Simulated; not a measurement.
# Ba2ZnBi2: one candidate structure, part 3 of 3

Where does Ba2ZnBi2 go from the start given, structure reported for this formula (Ibam, No. 72)?

DFT PBE, scalar-relativistic, plane waves, PAW.

## 4. Variant: preconditioner ldos

input.yaml reads:

```yaml
crystal:
  lattice:
    - [-3.6912723363, 7.2651856399, 3.5947115106]
    - [3.6912723363, -7.2651856399, 3.5947115106]
    - [3.6912723363, 7.2651856399, -3.5947115106]
  atoms:
    - { symbol: Ba, position: [0.6342130534, 0.7092143701, 0.3434274235] }
    - { symbol: Ba, position: [0.3657869466, 0.2907856299, 0.6565725765] }
    - { symbol: Ba, position: [0.1342130534, 0.7907856299, 0.9249986834] }
    - { symbol: Ba, position: [0.8657869466, 0.2092143701, 0.0750013166] }
    - { symbol: Zn, position: [0.25, 0.75, 0.5] }
    - { symbol: Zn, position: [0.75, 0.25, 0.5] }
    - { symbol: Bi, position: [0.8863417981, 0.7096669001, 0.5960086982] }
    - { symbol: Bi, position: [0.1136582019, 0.2903330999, 0.4039913018] }
    - { symbol: Bi, position: [0.3863417981, 0.7903330999, 0.176674898] }
    - { symbol: Bi, position: [0.6136582019, 0.2096669001, 0.823325102] }
basis:
  ecutwfc: 420
kpoints:
  mp_grid: { grid: [8, 8, 8] }
hamiltonian:
  xc: pbe
scf:
  occupations: { method: gaussian, width: 0.01 }
  mixing: { preconditioner: ldos }
output:
  forces: true
  eigenvalues: true
  stress: true
```

The run is started by

```sh
$ dft run input.yaml --threads 1 --pin off --max-ram 2560MiB --backend cpu --events-out ev --progress --plain --runs-dir out
```

What it wrote, shortened:

```text
Warning: RAYON_NUM_THREADS=1 ignored (pool sized by the plan → 1); use --threads N
[...]
Pseudopotentials: kind: paw
Pseudopotential: Ba, paw, valence charge 10, recommended cutoff 420 eV (normal), Ba.paw
Pseudopotential: Zn, paw, valence charge 12, recommended cutoff 420 eV (normal), Zn.paw
Pseudopotential: Bi, paw, valence charge 15, recommended cutoff 420 eV (normal), Bi.paw
Functional definition: PBE
[...]
Crystal: 10 atoms, lattice volume = 385.609 Å³
[...]
  atom   5  Zn     0.00000000     0.00000000     0.00000000
  atom   6  Zn    -0.00000000     0.00000000     0.00000000
  atom   7  Bi     0.00198378    -0.00588784     0.00000000
  atom   8  Bi    -0.00198378     0.00588784     0.00000000
[...]
--- Stress (GPa, compression-positive) ---
       -0.005628       0.000000       0.000000
        0.000000      -0.011608       0.000000
        0.000000       0.000000       0.015516
  P = ⅓ Tr σ = -0.0006 GPa (-0.006 kbar)
--- Band table (eV; the first three rows and the last of 95) ---
[...]
```

It took 3.5 min on 1 thread of Oxide Virtual Turin-like (Zen 5), shared host; peak memory 1.9 GiB.

```tsv
run	ending	energy change	pressure (GPa)	gap (eV)	force (eV/Å)	cycles	time
step 3	converged	0	0.0	0.15	0.01	-	11 min
variant	converged	0.0 meV/atom	0.0	0.15	0.01	7	3.5 min
```

With the changed mixing the energy agrees within 0.5 meV/atom.

## 5. Results

The summary covers parts 1 to 3. Changes of volume or cell count from the first structure of part 1.

Formation energies count from the elements, computed with the same settings in runs not shown here.

```
                          quantity                                                                       value
               cell (conventional)  a = 7.383 Å, b = 14.530 Å, c = 7.189 Å, α = 90.00°, β = 90.00°, γ = 90.00°
                       space group                                                               Ibam (No. 72)
                            volume                                                               38.56 Å³/atom
                   gap on the mesh                                                                     0.15 eV
formation energy from the elements                                                              -0.774 eV/atom
```

What this shows: The space group stayed Ibam, and from the first guess the volume went from 36.96 to 38.56 Å³/atom. With -0.77 eV/atom it lies under the elements, which doesn't yet make it stable against other compounds of them. These runs have no spin-orbit coupling; with Bi it would split and shift bands.
